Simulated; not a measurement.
# CH4F2OSi: a spread of methods and bases

How do the results and run time of CH4F2OSi respond when the settings are drawn wide?

Computed with an electronic-structure code, Gaussian basis. Level: the settings change from run to run.

## Step 1: The relaxed structure

An earlier PBE0-D4 in a triple-zeta def2 set relaxation fixed the geometry.

SMILES `O[SiH](F)CF`, 9 atoms, charge 0, spin multiplicity 1.

Atoms are counted from 1 here; the program's logs count them from 0.

Bond lengths: O1–Si2 1.626 Å, O1–H6 0.960 Å, Si2–F3 1.596 Å, Si2–C4 1.885 Å, Si2–H7 1.476 Å, C4–F5 1.398 Å, C4–H8 1.095 Å, C4–H9 1.094 Å. Angles: Si2–O1–H6 117.1°, O1–Si2–F3 111.0°, O1–Si2–C4 109.3°, O1–Si2–H7 108.1°, F3–Si2–C4 107.6°, F3–Si2–H7 107.6°, C4–Si2–H7 113.2°, Si2–C4–F5 108.3°, Si2–C4–H8 111.4°, Si2–C4–H9 112.9°, F5–C4–H8 107.9°, F5–C4–H9 108.2°, H8–C4–H9 108.0°.

As a file:

```tsv
atom	x (Å)	y (Å)	z (Å)
O1	-0.6191	1.1441	1.2811
Si2	0.5734	0.3234	0.5400
F3	1.5650	1.3158	-0.2199
C4	-0.1726	-0.8330	-0.7479
F5	-1.2183	-0.1608	-1.3883
H6	-1.3581	1.4273	0.7379
H7	1.3550	-0.3837	1.5730
H8	-0.5861	-1.7349	-0.2839
H9	0.5494	-1.1444	-1.5090
```

## Step 2: RPA/STO-3G

Options: finite nuclei.

in.yaml reads:

```yaml
crystal:
  periodic: [false, false, false]
  atoms:
    - {symbol: O, position_ang: [-0.619092, 1.144103, 1.281076]}
    - {symbol: Si, position_ang: [0.573375, 0.323362, 0.539980]}
    - {symbol: F, position_ang: [1.564966, 1.315812, -0.219927]}
    - {symbol: C, position_ang: [-0.172550, -0.833004, -0.747933]}
    - {symbol: F, position_ang: [-1.218284, -0.160806, -1.388337]}
    - {symbol: H, position_ang: [-1.358133, 1.427341, 0.737932]}
    - {symbol: H, position_ang: [1.354973, -0.383739, 1.572979]}
    - {symbol: H, position_ang: [-0.586088, -1.734937, -0.283868]}
    - {symbol: H, position_ang: [0.549434, -1.144432, -1.509003]}
basis:
  gaussian: {orbitals: STO-3G, nuclear_model: gaussian}
hamiltonian: {xc: {name: HF}}
correlation: {method: rpa}
```

Started as:

```bash
> dft run in.yaml --threads 4 --pin off --events-out ev --progress --plain --max-ram 10444MiB
```

The log of the run:

```text
Functional definition: HF
  name "HF"
  cite "Fock, Z. Phys. 61, 126 (1930) doi:10.1007/BF01340294"
  parent pbe
  exchange = exact_x
  correlation = 0
440 factors; integrals over basis functions are off by at most 3.6e-5 eV
mean field evaluation 1: about -16194.4104 eV, gradient 3.2e1 eV
mean field evaluation 2: about -16194.5671 eV, gradient 3.2e1 eV
mean field evaluation 4: about -16198.5297 eV, gradient 2.0e0 eV
mean field evaluation 8: about -16198.5499 eV, gradient 4.2e-2 eV
mean field -16198.54992682 eV, -595.2857300390 hartree, gradient 1.4e-6 eV, S^2 0.000000; 0 other end points of the search recorded, 0 dependent functions left out
9 core orbitals not correlated: weight in the atoms' cores, before any rotation towards them, 1.000 or more for the frozen orbitals, at most 0.000 for the correlated occupied ones
reference -16198.54992682 eV, -595.2857300390 hartree; 16, 16 occupied and 8, 8 virtual orbitals, 440 factors
Total energy: -16203.91831683 eV, -595.4830147332 hartree
```

It took 0.2 s on 4 threads of Intel Xeon at 2.80GHz, shared host.

## Step 3: BLYP/def2-TZVP

This run has charge -1, multiplicity 2, relativity set to none.

in.yaml: that of step 2 with these lines changed.

```diff
@@ -13,4 +13,6 @@
 basis:
-  gaussian: {orbitals: STO-3G, nuclear_model: gaussian}
-hamiltonian: {xc: {name: HF}}
-correlation: {method: rpa}
+  gaussian: {orbitals: def2-TZVP}
+total_charge: -1
+magnetization: {spin_polarized: true, initial_magnetization: 1}
+hamiltonian: {xc: {name: BLYP}, pseudopotentials: {relativity: none}}
+output: {forces: true}
```

Launched as before.

The log of the run:

```text
Functional definition: BLYP
  name "BLYP"
  cite "Becke, Phys. Rev. A 38, 3098 (1988) doi:10.1103/PhysRevA.38.3098"
  cite "Lee, Yang & Parr, Phys. Rev. B 37, 785 (1988) doi:10.1103/PhysRevB.37.785"
  parameter beta = 0.0042
  parameter a = 0.04918
  parameter b = 0.132
  parameter c = 0.2533
  parameter d = 0.349
  exchange = b88_x(beta = beta)
  correlation = lyp_c(a = a, b = b, c = c, d = d)
1071 factors; their error is unknown
mean field evaluation 1: about -16457.5464 eV, gradient 4.3e1 eV
mean field evaluation 2: about -16437.5774 eV, gradient 8.3e1 eV
mean field evaluation 4: about -16464.1011 eV, gradient 9.6e0 eV
mean field evaluation 8: about -16464.5932 eV, gradient 2.7e-1 eV
mean field evaluation 16: about -16464.5731 eV, gradient 1.3e-3 eV
mean field -16464.57308028 eV, -605.0619006118 hartree, gradient 5.3e-5 eV, S^2 0.750679; 2 other end points of the search recorded, 0 dependent functions left out
the calculation of the forces begins
reference -16464.57343956 eV, -605.0619138152 hartree; 26, 25 occupied and 159, 160 virtual orbitals, 1071 factors
Total energy: -16464.57343956 eV, -605.0619138152 hartree
Atom 0 at    -0.619092     1.144103     1.281076 Å, force     0.762051     0.114603     2.250722 eV/Å
Atom 1 at     0.573375     0.323362     0.539980 Å, force    -0.478123    -1.556058     0.062489 eV/Å
Atom 2 at     1.564966     1.315812    -0.219927 Å, force     1.388869     0.950152    -0.853117 eV/Å
Atom 3 at    -0.172550    -0.833004    -0.747933 Å, force     2.386646    -0.766823     1.536322 eV/Å
Atom 4 at    -1.218284    -0.160806    -1.388337 Å, force    -2.508006     1.040495    -1.798710 eV/Å
Atom 5 at    -1.358133     1.427341     0.737932 Å, force    -1.692678     0.574383    -1.252680 eV/Å
Atom 6 at     1.354973    -0.383739     1.572979 Å, force     0.181597    -0.061671     0.209090 eV/Å
Atom 7 at    -0.586088    -1.734937    -0.283868 Å, force    -0.200604    -0.243212     0.151732 eV/Å
Atom 8 at     0.549434    -1.144432    -1.509003 Å, force     0.160249    -0.051868    -0.305849 eV/Å
Dipole moment:     0.217394    -0.332621    -0.265649 e Å
```

Run time: 3.8 s. Hardware: 4 threads of Intel Xeon at 2.80GHz, shared host.

Largest force 3.257 eV/Å, ⟨S²⟩ 0.751.

## Step 4: wB97/6-31++G**

in.yaml: that of step 3 with these lines changed.

```diff
@@ -13,6 +13,4 @@
 basis:
-  gaussian: {orbitals: def2-TZVP}
-total_charge: -1
-magnetization: {spin_polarized: true, initial_magnetization: 1}
-hamiltonian: {xc: {name: BLYP}, pseudopotentials: {relativity: none}}
+  gaussian: {orbitals: "6-31++G**"}
+hamiltonian: {xc: {name: wB97}}
 output: {forces: true}
```

Same command.

The log of the run:

```text
Functional definition: wB97
  name "wB97"
  cite "Chai & Head-Gordon, J. Chem. Phys. 128, 084106 (2008) doi:10.1063/1.2834918"
  cite "Becke, J. Chem. Phys. 107, 8554 (1997) doi:10.1063/1.475007"
  parameter omega = 0.4/bohr
  parameter cx1 = 1.13116
  parameter cx2 = -2.74915
  parameter cx3 = 12.0900
  parameter cx4 = -5.71642
  parameter css1 = -2.55352
  parameter css2 = 11.8926
  parameter css3 = -26.9452
  parameter css4 = 17.0927
  parameter cos1 = 3.99051
  parameter cos2 = -17.0066
  parameter cos3 = 1.07292
  parameter cos4 = 8.88211
  # The coefficients of nought are those of the uniform gas.
  exchange = spin_sum(e_x_unif_sr(omega)*poly(b97_u_x, 1, cx1, cx2, cx3, cx4)) + exact_x_lr(omega)
  correlation = spin_sum(e_c_pw_same_spin*poly(b97_u_same, 1, css1, css2, css3, css4))
      + integral(e_c_pw_opposite_spin*poly(b97_u_opposite, 1, cos1, cos2, cos3, cos4))
1137 factors; their error is unknown
424 factors; integrals over basis functions are off by at most 2.9e-5 eV
mean field evaluation 1: about -16456.6416 eV, gradient 5.6e1 eV
mean field evaluation 2: about -16456.9586 eV, gradient 5.7e1 eV
mean field evaluation 4: about -16461.9140 eV, gradient 1.5e0 eV
mean field evaluation 8: about -16461.9207 eV, gradient 1.7e-1 eV
mean field evaluation 16: about -16461.8671 eV, gradient 2.2e-4 eV
mean field -16461.86710497 eV, -604.9624578532 hartree, gradient 3.8e-5 eV, S^2 0.000000; 0 other end points of the search recorded, 0 dependent functions left out
the calculation of the forces begins
reference -16461.86708534 eV, -604.9624571321 hartree; 25, 25 occupied and 98, 98 virtual orbitals, 1137 factors
Total energy: -16461.86708534 eV, -604.9624571321 hartree
Atom 0 at    -0.619092     1.144103     1.281076 Å, force    -0.453031     0.279878     0.324225 eV/Å
Atom 1 at     0.573375     0.323362     0.539980 Å, force    -0.009478    -0.931360     0.409798 eV/Å
Atom 2 at     1.564966     1.315812    -0.219927 Å, force     0.691887     0.670171    -0.562678 eV/Å
Atom 3 at    -0.172550    -0.833004    -0.747933 Å, force     0.463116    -0.300898     0.260738 eV/Å
Atom 4 at    -1.218284    -0.160806    -1.388337 Å, force    -0.489888     0.304592    -0.279079 eV/Å
Atom 5 at    -1.358133     1.427341     0.737932 Å, force    -0.174412     0.098882    -0.048093 eV/Å
Atom 6 at     1.354973    -0.383739     1.572979 Å, force    -0.001970    -0.015653    -0.023763 eV/Å
Atom 7 at    -0.586088    -1.734937    -0.283868 Å, force    -0.081789    -0.090985     0.029542 eV/Å
Atom 8 at     0.549434    -1.144432    -1.509003 Å, force     0.055565    -0.014627    -0.110690 eV/Å
Dipole moment:    -0.038803    -0.404595     0.005194 e Å
```

It took 3.5 s on 4 threads of Intel Xeon at 2.80GHz, shared host.

Largest force 1.116 eV/Å, dipole 1.95 D.

## Step 5: CCSD/def2-TZVP

Set apart from the defaults: relativity set to scalar, 2 DIIS vectors, the search for lower states set to light.

in.yaml: that of step 4 with these lines changed.

```diff
@@ -13,4 +13,5 @@
 basis:
-  gaussian: {orbitals: "6-31++G**"}
-hamiltonian: {xc: {name: wB97}}
-output: {forces: true}
+  gaussian: {orbitals: def2-TZVP}
+hamiltonian: {xc: {name: HF}, pseudopotentials: {relativity: scalar}}
+correlation: {method: ccsd, diis_vectors: 2}
+scf: {lower_state_search: light}
```

Launched as before.

The log of the run:

```text
Functional definition: HF
  name "HF"
  cite "Fock, Z. Phys. 61, 126 (1930) doi:10.1007/BF01340294"
  parent pbe
  exchange = exact_x
  correlation = 0
1237 factors; integrals over basis functions are off by at most 1.1e-3 eV
mean field evaluation 1: about -16429.2251 eV, gradient 4.6e1 eV
mean field evaluation 2: about -16429.4024 eV, gradient 4.6e1 eV
mean field evaluation 4: about -16433.1414 eV, gradient 3.3e0 eV
mean field evaluation 8: about -16433.1865 eV, gradient 2.3e-1 eV
mean field evaluation 16: about -16429.2253 eV, gradient 4.6e1 eV
mean field -16433.18658800 eV, -603.9084682950 hartree, gradient 1.7e-6 eV, S^2 0.000000; 0 other end points of the search recorded, 0 dependent functions left out
9 core orbitals not correlated: weight in the atoms' cores, before any rotation towards them, 1.000 or more for the frozen orbitals, at most 0.000 for the correlated occupied ones
reference -16433.18658800 eV, -603.9084682950 hartree; 16, 16 occupied and 160, 160 virtual orbitals, 1237 factors
second order -27.58351838 eV of doubles, -0.00000000 eV of singles
cycle   1  -27.57279679 eV  change    1.1e-2 eV  update   1.1e-1
cycle   2  -28.14878151 eV  change   -5.8e-1 eV  update   3.0e-2
cycle   3  -28.28577875 eV  change   -1.4e-1 eV  update   1.5e-2
cycle   4  -28.26849220 eV  change    1.7e-2 eV  update   2.9e-3
cycle   5  -28.27279330 eV  change   -4.3e-3 eV  update   1.3e-3
cycle   6  -28.27083009 eV  change    2.0e-3 eV  update   4.7e-4
cycle   7  -28.27012004 eV  change    7.1e-4 eV  update   1.8e-4
cycle   8  -28.26976702 eV  change    3.5e-4 eV  update   8.2e-5
cycle   9  -28.26967207 eV  change    9.5e-5 eV  update   3.6e-5
cycle  10  -28.26964269 eV  change    2.9e-5 eV  update   1.5e-5
Total energy: -16461.45623069 eV, -604.9473585019 hartree
Relativity: scalar
```

Wall time 14 s (4 threads of Intel Xeon at 2.80GHz, shared host); peak memory 2 GiB.

T1 0.012.

## Step 6: rPW86-PBE/def2-SVP

Options: high accuracy.

in.yaml: that of step 5 with these lines changed.

```diff
@@ -13,5 +13,5 @@
 basis:
-  gaussian: {orbitals: def2-TZVP}
-hamiltonian: {xc: {name: HF}, pseudopotentials: {relativity: scalar}}
-correlation: {method: ccsd, diis_vectors: 2}
-scf: {lower_state_search: light}
+  gaussian: {orbitals: def2-SVP}
+hamiltonian: {xc: {name: rPW86-PBE}}
+accuracy: high
+output: {forces: true}
```

Launched as before.

The log of the run:

```text
Functional definition: rPW86-PBE
  name "rPW86-PBE"
  cite "Murray, Lee & Langreth, J. Chem. Theory Comput. 5, 2754 (2009) doi:10.1021/ct900365q"
  cite "Perdew, Burke & Ernzerhof, Phys. Rev. Lett. 77, 3865 (1996) doi:10.1103/PhysRevLett.77.3865"
  parent pbe
  exchange = rpw86_x
  correlation = pbe_c
2071 factors; integrals over basis functions are off by at most 8.2e-9 eV
mean field evaluation 1: about -16467.2069 eV, gradient 7.1e1 eV
mean field evaluation 2: about -16443.7411 eV, gradient 1.3e2 eV
mean field evaluation 4: about -16476.3326 eV, gradient 7.8e0 eV
mean field evaluation 8: about -16476.4432 eV, gradient 9.8e-1 eV
mean field evaluation 16: about -16476.4450 eV, gradient 1.5e-5 eV
mean field -16476.44496377 eV, -605.4981842831 hartree, gradient 7.3e-8 eV, S^2 0.000000; 0 other end points of the search recorded, 0 dependent functions left out
the calculation of the forces begins
reference -16476.44497528 eV, -605.4981847058 hartree; 25, 25 occupied and 69, 69 virtual orbitals, 2071 factors
Total energy: -16476.44497528 eV, -605.4981847058 hartree
Atom 0 at    -0.619092     1.144103     1.281076 Å, force    -0.456730     0.458089     1.007991 eV/Å
Atom 1 at     0.573375     0.323362     0.539980 Å, force    -0.029831    -1.333339     0.294685 eV/Å
Atom 2 at     1.564966     1.315812    -0.219927 Å, force     1.069049     1.070676    -0.818292 eV/Å
Atom 3 at    -0.172550    -0.833004    -0.747933 Å, force     0.029812     0.046073     0.067705 eV/Å
Atom 4 at    -1.218284    -0.160806    -1.388337 Å, force    -0.529385     0.444829    -0.273980 eV/Å
Atom 5 at    -1.358133     1.427341     0.737932 Å, force    -0.521581     0.171983    -0.412167 eV/Å
Atom 6 at     1.354973    -0.383739     1.572979 Å, force     0.126180    -0.119928     0.194004 eV/Å
Atom 7 at    -0.586088    -1.734937    -0.283868 Å, force    -0.108985    -0.504430     0.256512 eV/Å
Atom 8 at     0.549434    -1.144432    -1.509003 Å, force     0.421470    -0.233952    -0.316458 eV/Å
Dipole moment:    -0.108258    -0.280056    -0.019190 e Å
```

Wall time 6 s (4 threads of Intel Xeon at 2.80GHz, shared host).

Largest force 1.720 eV/Å, dipole 1.45 D.

[end of part 1 of 2]
